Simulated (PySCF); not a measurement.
# CaH (SMILES [CaH]) at UPBE0/def2-TZVPP

What is the energy change on altering one bond length of CaH at UPBE0/def2-TZVPP? Input form: a Python script.

The calculation is run with PySCF 2.14.0.

2 further runs of the same task are left out: 2 set aside as unsound or not needed. Runs told in other sessions of the task aren't counted.

**1. The molecule**

The species is CaH (2 atoms), meant as a doublet with charge 0. As SMILES, `[CaH]`. The shape comes from GFN2-xTB, which is rough for such elements, and wasn't checked as a minimum.

Bond lengths: Ca1–H2 2.030 Å.

**2. A single-point energy at UPBE0/def2-TZVPP**

File calc.py:

```python
from pyscf import gto, dft

mol = gto.Mole()
mol.atom = [
    ('Ca', (0.000000, 0.000000, 0.000000)),
    ('H', (0.000000, 0.000000, 2.029880)),
]
mol.spin = 1
mol.basis = 'def2-tzvpp'
mol.max_memory = 1860
mol.charge = 0
mol.verbose = 3
mol.build()

mf = dft.UKS(mol)
mf.xc = 'pbe0'
mf.grids.level = 5
mf.conv_tol = 1e-10
mf.kernel()
if not mf.converged:
    mf = mf.newton().run(mf.mo_coeff, mf.mo_occ)

e_final = mf.e_tot
print('E(%s) = %.9f' % ('PBE0', e_final))
```

The run is started by

```bash
$ OMP_NUM_THREADS=1 python calc.py
```

Output:

```text
WARN: HOMO -0.125683767320084 >= LUMO -0.12568376732008

converged SCF energy = -677.946786398829  <S^2> = 0.75142707  2S+1 = 2.0014266
E(PBE0) = -677.946786399
```

It took 3.6 s on 1 thread of Arm Neoverse V2, shared host; peak memory 0.26 GiB.

**3. The distorted shape at the same level**

File calc.py:

```python
from pyscf import gto, dft

mol = gto.Mole()
mol.atom = '''
Ca     0.000000     0.000000    -1.014920
H      0.000000     0.000000     2.029880
'''
mol.spin = 1
mol.max_memory = 1860
mol.verbose = 4
mol.basis = 'def2-tzvpp'
mol.build()

mf = dft.UKS(mol)
mf.xc = 'pbe0'
mf.grids.level = 5
mf.conv_tol = 1e-10
mf.kernel()
if not mf.converged:
    mf = mf.newton().run(mf.mo_coeff, mf.mo_occ)

energy = mf.e_tot
print(f'total energy: {energy:.8f} hartree')
```

The run is started by

```bash
$ OMP_NUM_THREADS=1 python calc.py
```

Output:

```text
PySCF version 2.14.0

[INPUT] num. atoms = 2
[INPUT] num. electrons = 21
[INPUT] charge = 0
[INPUT] spin (= nelec alpha-beta = 2S) = 1
[INPUT] symmetry False subgroup None
[INPUT] Mole.unit = angstrom
[INPUT] Symbol           X                Y                Z      unit          X                Y                Z       unit  Magmom
[INPUT]  1 Ca     0.000000000000   0.000000000000  -1.014920000000 AA    0.000000000000   0.000000000000  -1.917920838344 Bohr   0.0
[INPUT]  2 H      0.000000000000   0.000000000000   2.029880000000 AA    0.000000000000   0.000000000000   3.835917265732 Bohr   0.0

nuclear repulsion = 3.47594069180242
number of shells = 20
number of NR pGTOs = 89
number of NR cGTOs = 50
basis = def2-tzvpp
ecp = {}

******** <class 'pyscf.dft.uks.UKS'> ********
method = UKS
initial guess = minao
damping factor = 0
level_shift factor = 0
DIIS = <class 'pyscf.scf.diis.CDIIS'>
diis_start_cycle = 1
diis_space = 8
diis_damp = 0
SCF conv_tol = 1e-10
SCF conv_tol_grad = None
SCF max_cycles = 50
direct_scf = True
direct_scf_tol = 1e-13
number electrons alpha = 11  beta = 10
XC library pyscf.dft.libxc version 7.0.0
    S. Lehtola, C. Steigemann, M. J.T. Oliveira, and M. A.L. Marques.,  SoftwareX 7, 1–5 (2018)
XC functionals = pbe0
radial grids:
    Treutler-Ahlrichs [JCP 102, 346 (1995); DOI:10.1063/1.469408] (M4) radial grids

becke partition: Becke, JCP 88, 2547 (1988); DOI:10.1063/1.454033
pruning grids: <function nwchem_prune>
grids dens level: 5
symmetrized grids: False
atomic radii adjust function: <function treutler_atomic_radii_adjust>
small_rho_cutoff = 0
Set gradient conv threshold to 1e-05
tot grids = 68280
init E= -677.771932151013
[... the frontier-level lines of each cycle are left out ...]


cycle= 1 E= -677.864124389351  delta_E= -0.0922  |g|= 0.139  |ddm|= 0.924
cycle= 2 E= -677.802678604461  delta_E= 0.0614  |g|= 0.222  |ddm|= 0.959
cycle= 3 E= -677.900195200678  delta_E= -0.0975  |g|= 0.0238  |ddm|= 0.627
cycle= 4 E= -677.901208315169  delta_E= -0.00101  |g|= 0.0144  |ddm|= 0.0782
cycle= 5 E= -677.901586593399  delta_E= -0.000378  |g|= 0.00604  |ddm|= 0.0488
cycle= 6 E= -677.901724396796  delta_E= -0.000138  |g|= 0.00394  |ddm|= 0.0313
cycle= 7 E= -677.901769951872  delta_E= -4.56e-05  |g|= 0.00194  |ddm|= 0.0161
cycle= 8 E= -677.901783143896  delta_E= -1.32e-05  |g|= 0.000604  |ddm|= 0.0114
cycle= 9 E= -677.901784609071  delta_E= -1.47e-06  |g|= 0.000114  |ddm|= 0.00436
cycle= 10 E= -677.901784693269  delta_E= -8.42e-08  |g|= 3.84e-05  |ddm|= 0.00093
cycle= 11 E= -677.901784705482  delta_E= -1.22e-08  |g|= 8.47e-06  |ddm|= 0.000434
cycle= 12 E= -677.901784705847  delta_E= -3.65e-10  |g|= 3.01e-06  |ddm|= 6.95e-05
cycle= 13 E= -677.901784705887  delta_E= -3.98e-11  |g|= 2.29e-07  |ddm|= 2.79e-05
Extra cycle  E= -677.901784705887  delta_E= -6.82e-13  |g|= 9.26e-08  |ddm|= 1.13e-06
converged SCF energy = -677.901784705887  <S^2> = 0.79369858  2S+1 = 2.0432313
total energy: -677.90178471 hartree
```

Wall time 4.5 s (1 thread of Arm Neoverse V2, shared host); peak memory 0.26 GiB.

**4. What came out**

Level: UPBE0/def2-TZVPP.

| quantity | value |
| --- | --- |
| first shape: total energy | -677.94679 Eh |
| first shape: dipole moment | 2.49 D |
| first shape: HOMO energy (highest over α and β) | -4.09 eV |
| first shape: LUMO energy (lowest over α and β) | -1.96 eV |
| first shape: ⟨S²⟩ | 0.751 |
| distorted shape: total energy | -677.90178 Eh |
| distorted shape: dipole moment | 4.34 D |
| distorted shape: HOMO energy (highest over α and β) | -4.71 eV |
| distorted shape: LUMO energy (lowest over α and β) | -2.54 eV |
| distorted shape: ⟨S²⟩ | 0.794 |
| energy change with the Ca1–H2 bond stretched from 2.030 to 3.045 Å | 1.225 eV |

In words: With the Ca1–H2 bond stretched from 2.030 to 3.045 Å the energy rises by 1.22 eV (28 kcal/mol). The first shape isn't relaxed at this level, so the change isn't measured from a minimum.
